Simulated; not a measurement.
# H4NSSb: one molecule under many settings

Aim: run H4NSSb under a spread of inputs, and see what each costs and gives.

Method: the settings change from run to run; program: unnamed code, Gaussian basis.

## 1. The molecule

The structure was relaxed beforehand with PBE0-D4 in a triple-zeta def2 set. Sb takes a core potential in def2 sets; no spin-orbit term is included.

SMILES `[NH2][SbH][SH]`, 7 atoms, charge 0, spin multiplicity 1.

Atoms are counted from 1 here; the program's logs count them from 0.

Bond lengths: N1–Sb2 2.021 Å, N1–H4 1.011 Å, N1–H5 1.010 Å, Sb2–S3 2.423 Å, Sb2–H6 1.718 Å, S3–H7 1.343 Å. Angles: Sb2–N1–H4 113.7°, Sb2–N1–H5 116.8°, H4–N1–H5 109.9°, N1–Sb2–S3 98.3°, N1–Sb2–H6 97.8°, S3–Sb2–H6 87.9°, Sb2–S3–H7 94.1°.

## 2. HSE06/def2-SVP

This run has charge +1, multiplicity 2, atoms shaken by 0.08 Å, a grid of angular degree 47.

The input, in.yaml:

```yaml
crystal:
  periodic: [false, false, false]
  atoms:
    - {symbol: N, position_ang: [-1.055001, 0.003466, -0.816007]}
    - {symbol: Sb, position_ang: [0.848193, 0.531415, -0.411999]}
    - {symbol: S, position_ang: [1.130200, -0.976428, 1.564313]}
    - {symbol: H, position_ang: [-1.179438, 0.172138, -1.806763]}
    - {symbol: H, position_ang: [-1.655123, 0.597400, -0.272555]}
    - {symbol: H, position_ang: [0.464511, 1.862445, 0.833289]}
    - {symbol: H, position_ang: [1.581227, -2.021531, 0.834793]}
basis:
  gaussian: {orbitals: def2-SVP, final_grid: {core_spheres: 20, valence_spheres: 16, degree: 47}}
total_charge: 1
magnetization: {spin_polarized: true, initial_magnetization: 1}
hamiltonian: {xc: {name: HSE06}}
output: {forces: true}
```

Started as:

```bash
$ dft run in.yaml --threads 2 --pin off --events-out ev --progress --plain --max-ram 4352MiB
```

Log, cut to the lines that bear on the results:

```text
Functional definition: HSE06
  name "HSE06"
  cite "Heyd, Scuseria & Ernzerhof, J. Chem. Phys. 118, 8207 (2003) doi:10.1063/1.1564060"
  cite "Krukau, Vydrov, Izmaylov & Scuseria, J. Chem. Phys. 125, 224106 (2006) doi:10.1063/1.2404663"
  cite "Heyd & Scuseria, J. Chem. Phys. 120, 7274 (2004) doi:10.1063/1.1668634"
  cite "Ernzerhof & Perdew, J. Chem. Phys. 109, 3313 (1998) doi:10.1063/1.476928"
  cite "Perdew, Burke & Ernzerhof, Phys. Rev. Lett. 77, 3865 (1996) doi:10.1103/PhysRevLett.77.3865"
  parent pbe
[...]
  # The whole range is PBE's own exchange, as in plane waves. The composition of these papers is wPBEh.
[...]
846 factors; integrals over basis functions are off by at most 7.4e-4 eV
72 factors; integrals over basis functions are off by at most 5.7e-7 eV
[...]
mean field -18909.02823601 eV, -694.8939706738 hartree, gradient 5.7e-6 eV, S^2 0.763660; 6 other end points of the search recorded, 0 dependent functions left out
[...]
reference -18909.02826662 eV, -694.8939717986 hartree; 25, 24 occupied and 53, 54 virtual orbitals, 846 factors
Total energy: -18909.02826662 eV, -694.8939717986 hartree
Atom 0 at    -1.055001     0.003466    -0.816007 Å, force     0.658937    -0.379467    -0.375233 eV/Å
Atom 1 at     0.848193     0.531415    -0.411999 Å, force     0.087154     1.328206     1.833455 eV/Å
Atom 2 at     1.130200    -0.976428     1.564313 Å, force     0.444261     0.153872    -0.032631 eV/Å
Atom 3 at    -1.179438     0.172138    -1.806763 Å, force    -0.600769    -0.148124    -0.490626 eV/Å
Atom 4 at    -1.655123     0.597400    -0.272555 Å, force    -0.827443     0.507935     0.203192 eV/Å
Atom 5 at     0.464511     1.862445     0.833289 Å, force     0.370923    -1.123377    -1.140443 eV/Å
Atom 6 at     1.581227    -2.021531     0.834793 Å, force    -0.133064    -0.339046     0.002285 eV/Å
Dipole moment:    -0.087044    -0.086458    -0.145014 e Å
```

Wall time 11 s (2 threads of Arm Neoverse V1, shared host).

Largest force 2.266 eV/Å, ⟨S²⟩ 0.764.

## 3. BHLYP/def2-SVP

Options: a point charge of -1.00 e beside it, D4 dispersion.

The input, in.yaml:

```yaml
crystal:
  periodic: [false, false, false]
  atoms:
    - {symbol: N, position_ang: [-1.025777, 0.064787, -0.845121]}
    - {symbol: Sb, position_ang: [0.880526, 0.491353, -0.325887]}
    - {symbol: S, position_ang: [1.081798, -1.032436, 1.547828]}
    - {symbol: H, position_ang: [-1.248010, 0.297875, -1.803066]}
    - {symbol: H, position_ang: [-1.752174, 0.403755, -0.230565]}
    - {symbol: H, position_ang: [0.540544, 1.738150, 0.806164]}
    - {symbol: H, position_ang: [1.584293, -2.031584, 0.804846]}
basis:
  gaussian: {orbitals: def2-SVP, point_charges: [{charge: -1.00, position_ang: [4.683, 0.398, 0.271]}]}
hamiltonian: {xc: {name: BHLYP}, dispersion: d4}
```

Same command.

Log:

```text
Functional definition: BHLYP
  name "BHLYP"
  cite "Becke, J. Chem. Phys. 98, 1372 (1993) doi:10.1063/1.464304"
  cite "Becke, Phys. Rev. A 38, 3098 (1988) doi:10.1103/PhysRevA.38.3098"
  cite "Lee, Yang & Parr, Phys. Rev. B 37, 785 (1988) doi:10.1103/PhysRevB.37.785"
  parameter a = 0.5
  exchange = (1 - a)*b88_x + a*exact_x
  correlation = lyp_c
846 factors; integrals over basis functions are off by at most 1.1e-3 eV
mean field evaluation 1: about -18916.0165 eV, gradient 4.7e1 eV
mean field evaluation 2: about -18912.3752 eV, gradient 6.0e1 eV
mean field evaluation 4: about -18920.7980 eV, gradient 2.0e0 eV
mean field evaluation 8: about -18921.0374 eV, gradient 1.0e-1 eV
mean field evaluation 16: about -18921.0375 eV, gradient 5.6e-5 eV
mean field -18921.03751638 eV, -695.3353035871 hartree, gradient 5.6e-5 eV, S^2 0.000000; 0 other end points of the search recorded, 0 dependent functions left out
reference -18921.03767296 eV, -695.3353093414 hartree; 25, 25 occupied and 53, 53 virtual orbitals, 846 factors
Total energy: -18921.26845819 eV, -695.3437905421 hartree
```

Run time: 1.7 s. Hardware: 2 threads of Arm Neoverse V1, shared host.

## 4. HSE06/def2-TZVPP

This run has a point charge of 0.50 e beside it, D3(BJ) with three-body dispersion, relativity set to none.

in.yaml, as its differences from that of step 3:

```diff
@@ -11,3 +11,4 @@
 basis:
-  gaussian: {orbitals: def2-SVP, point_charges: [{charge: -1.00, position_ang: [4.683, 0.398, 0.271]}]}
-hamiltonian: {xc: {name: BHLYP}, dispersion: d4}
+  gaussian: {orbitals: def2-TZVPP, point_charges: [{charge: 0.50, position_ang: [6.101, -0.941, 0.002]}]}
+hamiltonian: {xc: {name: HSE06}, dispersion: d3bjatm, pseudopotentials: {relativity: none}}
+output: {forces: true}
```

The command is unchanged.

Log, cut to the lines that bear on the results:

```text
Functional definition: HSE06
  name "HSE06"
  cite "Heyd, Scuseria & Ernzerhof, J. Chem. Phys. 118, 8207 (2003) doi:10.1063/1.1564060"
  cite "Krukau, Vydrov, Izmaylov & Scuseria, J. Chem. Phys. 125, 224106 (2006) doi:10.1063/1.2404663"
  cite "Heyd & Scuseria, J. Chem. Phys. 120, 7274 (2004) doi:10.1063/1.1668634"
  cite "Ernzerhof & Perdew, J. Chem. Phys. 109, 3313 (1998) doi:10.1063/1.476928"
  cite "Perdew, Burke & Ernzerhof, Phys. Rev. Lett. 77, 3865 (1996) doi:10.1103/PhysRevLett.77.3865"
  parent pbe
[...]
  # The whole range is PBE's own exchange, as in plane waves. The composition of these papers is wPBEh.
[...]
1147 factors; their error is unknown
93 factors; integrals over basis functions are off by at most 6.6e-7 eV
[...]
mean field -18924.25393843 eV, -695.4535049174 hartree, gradient 2.3e-5 eV, S^2 0.000000; 0 other end points of the search recorded, 0 dependent functions left out
[...]
reference -18924.25397624 eV, -695.4535063068 hartree; 25, 25 occupied and 154, 154 virtual orbitals, 1147 factors
Total energy: -18924.37727303 eV, -695.4580373804 hartree
Atom 0 at    -1.025777     0.064787    -0.845121 Å, force     0.123388    -0.009565    -0.008918 eV/Å
Atom 1 at     0.880526     0.491353    -0.325887 Å, force    -0.214243     0.074031    -0.040190 eV/Å
Atom 2 at     1.081798    -1.032436     1.547828 Å, force     0.095888    -0.039476     0.042239 eV/Å
Atom 3 at    -1.248010     0.297875    -1.803066 Å, force    -0.003495    -0.007049     0.019446 eV/Å
Atom 4 at    -1.752174     0.403755    -0.230565 Å, force     0.026468     0.016355    -0.010180 eV/Å
Atom 5 at     0.540544     1.738150     0.806164 Å, force     0.036426    -0.018734    -0.015833 eV/Å
Atom 6 at     1.584293    -2.031584     0.804846 Å, force    -0.049285    -0.018531    -0.003851 eV/Å
Dipole moment:    -0.206579     0.274839    -0.393140 e Å
```

Wall time 5 s (2 threads of Arm Neoverse V1, shared host); peak memory 0.41 GiB.

Largest force 0.230 eV/Å, dipole 2.51 D.

## 5. SPW92/def2-TZVPP

in.yaml, as its differences from that of step 4:

```diff
@@ -11,4 +11,4 @@
 basis:
-  gaussian: {orbitals: def2-TZVPP, point_charges: [{charge: 0.50, position_ang: [6.101, -0.941, 0.002]}]}
-hamiltonian: {xc: {name: HSE06}, dispersion: d3bjatm, pseudopotentials: {relativity: none}}
+  gaussian: {orbitals: def2-TZVPP}
+hamiltonian: {xc: {name: SPW92}}
 output: {forces: true}
```

The command is unchanged.

Log, cut to the lines that bear on the results:

```text
Functional definition: SPW92
  name "SPW92"
  cite "Dirac, Proc. Camb. Phil. Soc. 26, 376 (1930) doi:10.1017/S0305004100016108"
  cite "Slater, Phys. Rev. 81, 385 (1951) doi:10.1103/PhysRev.81.385"
  cite "Perdew & Wang, Phys. Rev. B 45, 13244 (1992) doi:10.1103/PhysRevB.45.13244"
[...]
1058 factors; their error is unknown
[...]
mean field -18869.82549835 eV, -693.4532966374 hartree, gradient 2.7e-5 eV, S^2 0.000000; 0 other end points of the search recorded, 0 dependent functions left out
[...]
reference -18869.82553384 eV, -693.4532979415 hartree; 25, 25 occupied and 154, 154 virtual orbitals, 1058 factors
Total energy: -18869.82553384 eV, -693.4532979415 hartree
Atom 0 at    -1.025777     0.064787    -0.845121 Å, force     0.406670    -0.190164     0.173194 eV/Å
Atom 1 at     0.880526     0.491353    -0.325887 Å, force     0.027968    -0.161604    -0.130144 eV/Å
Atom 2 at     1.081798    -1.032436     1.547828 Å, force    -0.139901     0.290833     0.164600 eV/Å
Atom 3 at    -1.248010     0.297875    -1.803066 Å, force    -0.059816     0.060615    -0.447971 eV/Å
Atom 4 at    -1.752174     0.403755    -0.230565 Å, force    -0.309243     0.143524     0.304209 eV/Å
Atom 5 at     0.540544     1.738150     0.806164 Å, force    -0.036761     0.058546     0.135143 eV/Å
Atom 6 at     1.584293    -2.031584     0.804846 Å, force     0.111084    -0.201750    -0.199032 eV/Å
Dipole moment:    -0.086615     0.233364    -0.379580 e Å
```

Run time: 1.8 s. Hardware: 2 threads of Arm Neoverse V1, shared host.

Largest force 0.481 eV/Å, dipole 2.18 D.

## 6. PBE0-DH/x2c-TZVPPall

Set apart from the defaults: multiplicity 3, coordinates scaled by 1.25.

The input, in.yaml:

```yaml
crystal:
  periodic: [false, false, false]
  atoms:
    - {symbol: N, position_ang: [-1.282221, 0.080984, -1.056401]}
    - {symbol: Sb, position_ang: [1.100658, 0.614192, -0.407359]}
    - {symbol: S, position_ang: [1.352247, -1.290545, 1.934785]}
    - {symbol: H, position_ang: [-1.560013, 0.372343, -2.253832]}
    - {symbol: H, position_ang: [-2.190217, 0.504694, -0.288206]}
    - {symbol: H, position_ang: [0.675680, 2.172688, 1.007705]}
    - {symbol: H, position_ang: [1.980366, -2.539480, 1.006058]}
basis:
  gaussian: {orbitals: x2c-TZVPPall}
magnetization: {spin_polarized: true, initial_magnetization: 2}
hamiltonian: {xc: {name: PBE0-DH}}
output: {forces: true}
```

Launched as before.

Log, cut to the lines that bear on the results:

```text
Functional definition: PBE0-DH
  name "PBE0-DH"
  cite "Brémond & Adamo, J. Chem. Phys. 135, 024106 (2011) doi:10.1063/1.3604569"
  cite "Perdew, Burke & Ernzerhof, Phys. Rev. Lett. 77, 3865 (1996) doi:10.1103/PhysRevLett.77.3865"
[...]
1311 factors; integrals over basis functions are off by at most 1.0e-3 eV
[...]
mean field -188745.35362025 eV, -6936.2638093484 hartree, gradient 8.0e-6 eV, S^2 2.060171; 14 other end points of the search recorded, 0 dependent functions left out
24 core orbitals not correlated: weight in the atoms' cores, before any rotation towards them, 1.000 or more for the frozen orbitals, at most 0.000 for the correlated occupied ones
reference -188745.35364128 eV, -6936.2638101214 hartree; 16, 14 occupied and 149, 151 virtual orbitals, 1311 factors
second order -24.99443678 eV of doubles, -0.00000000 eV of singles
[...]
Total energy: -188748.47794588 eV, -6936.3786261976 hartree
Relativity: scalar
Atom 0 at    -1.282221     0.080984    -1.056401 Å, force    -4.731766     3.008254    -1.630286 eV/Å
Atom 1 at     1.100658     0.614192    -0.407359 Å, force     1.141300     0.310747     4.141419 eV/Å
Atom 2 at     1.352247    -1.290545     1.934785 Å, force     1.392892    -1.488932    -4.130279 eV/Å
Atom 3 at    -1.560013     0.372343    -2.253832 Å, force     0.364782    -1.213637     4.632053 eV/Å
Atom 4 at    -2.190217     0.504694    -0.288206 Å, force     3.001120    -1.723954    -3.379619 eV/Å
Atom 5 at     0.675680     2.172688     1.007705 Å, force     0.387840    -2.016861    -1.840314 eV/Å
Atom 6 at     1.980366    -2.539480     1.006058 Å, force    -1.556168     3.124384     2.207025 eV/Å
Dipole moment:    -0.590195     0.295368    -0.929234 e Å
```

Run time: 2.1 min. Hardware: 2 threads of Arm Neoverse V1, shared host; peak memory 1 GiB.

Largest force 5.839 eV/Å, dipole 5.47 D, ⟨S²⟩ 2.060.

## 7. B3LYP5/x2c-TZVPPall

Options: unrestricted orbitals.

The input, in.yaml:

```yaml
crystal:
  periodic: [false, false, false]
  atoms:
    - {symbol: N, position_ang: [-1.025777, 0.064787, -0.845121]}
    - {symbol: Sb, position_ang: [0.880526, 0.491353, -0.325887]}
    - {symbol: S, position_ang: [1.081798, -1.032436, 1.547828]}
    - {symbol: H, position_ang: [-1.248010, 0.297875, -1.803066]}
    - {symbol: H, position_ang: [-1.752174, 0.403755, -0.230565]}
    - {symbol: H, position_ang: [0.540544, 1.738150, 0.806164]}
    - {symbol: H, position_ang: [1.584293, -2.031584, 0.804846]}
basis:
  gaussian: {orbitals: x2c-TZVPPall}
magnetization: {spin_polarized: true, initial_magnetization: 0}
hamiltonian: {xc: {name: B3LYP5}}
output: {forces: true}
```

Same command.

Log, cut to the lines that bear on the results:

```text
Functional definition: B3LYP5
  name "B3LYP5"
  cite "Stephens, Devlin, Chabalowski & Frisch, J. Phys. Chem. 98, 11623 (1994) doi:10.1021/j100096a001"
  cite "Becke, Phys. Rev. A 38, 3098 (1988) doi:10.1103/PhysRevA.38.3098"
  cite "Lee, Yang & Parr, Phys. Rev. B 37, 785 (1988) doi:10.1103/PhysRevB.37.785"
  cite "Vosko, Wilk & Nusair, Can. J. Phys. 58, 1200 (1980) doi:10.1139/p80-159"
[...]
1264 factors; their error is unknown
[...]
mean field -188771.51839671 eV, -6937.2253471484 hartree, gradient 4.2e-5 eV, S^2 0.000000; 0 other end points of the search recorded, 0 dependent functions left out
[...]
reference -188771.51862737 eV, -6937.2253556249 hartree; 39, 39 occupied and 150, 150 virtual orbitals, 1264 factors
Total energy: -188771.51862737 eV, -6937.2253556249 hartree
Relativity: scalar
Atom 0 at    -1.025777     0.064787    -0.845121 Å, force    -0.331552    -0.076207    -0.098731 eV/Å
Atom 1 at     0.880526     0.491353    -0.325887 Å, force     0.380397     0.241040    -0.230015 eV/Å
Atom 2 at     1.081798    -1.032436     1.547828 Å, force     0.050003    -0.231943     0.278521 eV/Å
Atom 3 at    -1.248010     0.297875    -1.803066 Å, force    -0.038341     0.004538    -0.010549 eV/Å
Atom 4 at    -1.752174     0.403755    -0.230565 Å, force    -0.041023     0.002107    -0.015979 eV/Å
Atom 5 at     0.540544     1.738150     0.806164 Å, force    -0.022690     0.082462     0.063518 eV/Å
Atom 6 at     1.584293    -2.031584     0.804846 Å, force     0.003205    -0.021996     0.013235 eV/Å
Dipole moment:    -0.045569     0.248090    -0.390158 e Å
```

It took 12 s on 2 threads of Arm Neoverse V1, shared host; peak memory 0.69 GiB.

Largest force 0.506 eV/Å, dipole 2.23 D, ⟨S²⟩ 0.000.

## 8. BLYP/def2-TZVPD

Set apart from the defaults: D4 dispersion.

in.yaml, as its differences from that of step 7:

```diff
@@ -11,5 +11,3 @@
 basis:
-  gaussian: {orbitals: x2c-TZVPPall}
-magnetization: {spin_polarized: true, initial_magnetization: 0}
-hamiltonian: {xc: {name: B3LYP5}}
-output: {forces: true}
+  gaussian: {orbitals: def2-TZVPD}
+hamiltonian: {xc: {name: BLYP}, dispersion: d4}
```

Same command.

Log:

```text
Functional definition: BLYP
  name "BLYP"
  cite "Becke, Phys. Rev. A 38, 3098 (1988) doi:10.1103/PhysRevA.38.3098"
  cite "Lee, Yang & Parr, Phys. Rev. B 37, 785 (1988) doi:10.1103/PhysRevB.37.785"
  parameter beta = 0.0042
  parameter a = 0.04918
  parameter b = 0.132
  parameter c = 0.2533
  parameter d = 0.349
  exchange = b88_x(beta = beta)
  correlation = lyp_c(a = a, b = b, c = c, d = d)
1089 factors; their error is unknown
mean field evaluation 1: about -18915.4917 eV, gradient 8.0e1 eV
mean field evaluation 2: about -18832.5157 eV, gradient 1.6e2 eV
mean field evaluation 4: about -18926.4576 eV, gradient 2.5e1 eV
mean field evaluation 8: about -18928.0132 eV, gradient 2.9e-1 eV
mean field evaluation 16: about -18927.9942 eV, gradient 2.0e-4 eV
mean field -18927.99419789 eV, -695.5909569171 hartree, gradient 4.6e-5 eV, S^2 0.000000; 0 other end points of the search recorded, 0 dependent functions left out
reference -18927.99457149 eV, -695.5909706466 hartree; 25, 25 occupied and 150, 150 virtual orbitals, 1089 factors
Total energy: -18928.34568237 eV, -695.6038737334 hartree
```

Run time: 3.4 s. Hardware: 2 threads of Arm Neoverse V1, shared host.

## 9. PBE-QIDH/STO-3G

Options: multiplicity 3, a point charge of 1.00 e beside it.

in.yaml, as its differences from that of step 8:

```diff
@@ -11,3 +11,5 @@
 basis:
-  gaussian: {orbitals: def2-TZVPD}
-hamiltonian: {xc: {name: BLYP}, dispersion: d4}
+  gaussian: {orbitals: STO-3G, point_charges: [{charge: 1.00, position_ang: [5.464, -0.157, -0.728]}]}
+magnetization: {spin_polarized: true, initial_magnetization: 2}
+hamiltonian: {xc: {name: PBE-QIDH}}
+output: {forces: true}
```

The command is unchanged.

Log, cut to the lines that bear on the results:

```text
Functional definition: PBE-QIDH
  name "PBE-QIDH"
  cite "Brémond, Sancho-García, Pérez-Jiménez & Adamo, J. Chem. Phys. 141, 031101 (2014) doi:10.1063/1.4890314"
  cite "Perdew, Burke & Ernzerhof, Phys. Rev. Lett. 77, 3865 (1996) doi:10.1103/PhysRevLett.77.3865"
[...]
497 factors; integrals over basis functions are off by at most 3.0e-5 eV
[...]
mean field -182383.15549896 eV, -6702.4573408438 hartree, gradient 7.2e-6 eV, S^2 2.008694; 2 other end points of the search recorded, 0 dependent functions left out
24 core orbitals not correlated: weight in the atoms' cores, before any rotation towards them, 1.000 or more for the frozen orbitals, at most 0.000 for the correlated occupied ones
reference -182383.15550556 eV, -6702.4573410864 hartree; 16, 14 occupied and 5, 7 virtual orbitals, 497 factors
second order -2.81496806 eV of doubles, -0.00000000 eV of singles
[...]
Total energy: -182384.09382824 eV, -6702.4918238091 hartree
Atom 0 at    -1.025777     0.064787    -0.845121 Å, force     1.488941    -1.866117     0.339686 eV/Å
Atom 1 at     0.880526     0.491353    -0.325887 Å, force    -0.538580     5.563260    -4.900216 eV/Å
Atom 2 at     1.081798    -1.032436     1.547828 Å, force     0.341861    -3.608965     5.374350 eV/Å
Atom 3 at    -1.248010     0.297875    -1.803066 Å, force    -0.470986     0.499168    -0.937046 eV/Å
Atom 4 at    -1.752174     0.403755    -0.230565 Å, force    -0.806335     0.828150     0.599234 eV/Å
Atom 5 at     0.540544     1.738150     0.806164 Å, force     0.308881    -1.208063    -0.273056 eV/Å
Atom 6 at     1.584293    -2.031584     0.804846 Å, force    -0.244037    -0.260330    -0.149083 eV/Å
Dipole moment:    -0.182870    -0.185581     0.265476 e Å
```

Wall time 5.5 s (2 threads of Arm Neoverse V1, shared host).

Largest force 7.433 eV/Å, dipole 1.79 D, ⟨S²⟩ 2.009.

## 10. The runs in one table

```csv
level,charge,multiplicity,geometry,functions,energy (eV),time
HSE06/def2-SVP,1,2,shaken,78,-18909.028,11 s
BHLYP/def2-SVP,0,1,"relaxed, point charge",78,-18921.268,1.7 s
HSE06/def2-TZVPP,0,1,"relaxed, point charge",179,-18924.377,5 s
SPW92/def2-TZVPP,0,1,relaxed,179,-18869.826,1.8 s
PBE0-DH/x2c-TZVPPall,0,3,scaled,189,-188748.478,2.1 min
B3LYP5/x2c-TZVPPall,0,1,relaxed,189,-188771.519,12 s
BLYP/def2-TZVPD,0,1,relaxed,175,-18928.346,3.4 s
PBE-QIDH/STO-3G,0,3,"relaxed, point charge",45,-182384.094,5.5 s
```

## 11. Summary of results

```
                                         quantity                          value
                                             runs                              8
                                         quickest          BHLYP/def2-SVP, 1.7 s
                                          slowest  PBE0-DH/x2c-TZVPPall, 2.1 min
spread of total energies, same state and geometry                    169901.7 eV
                  dipole, same state and geometry                 2.18 to 2.23 D
```

**Reading.** PBE0-DH/x2c-TZVPPall took 74 times as long as BHLYP/def2-SVP. The jobs differ in tasks and options as well as level. The totals spread over 169902 eV; they can't be compared across methods or bases. Some of these runs are scalar-relativistic and others not, which shifts the totals of all-electron atoms past neon by eV; core potentials, where a basis has them, take the core out of the total altogether. At the PBE0-D4/def2-TZVP geometry and in the same state, runs without warnings or point charges leave forces up to 0.51 eV/Å (B3LYP5/x2c-TZVPPall).
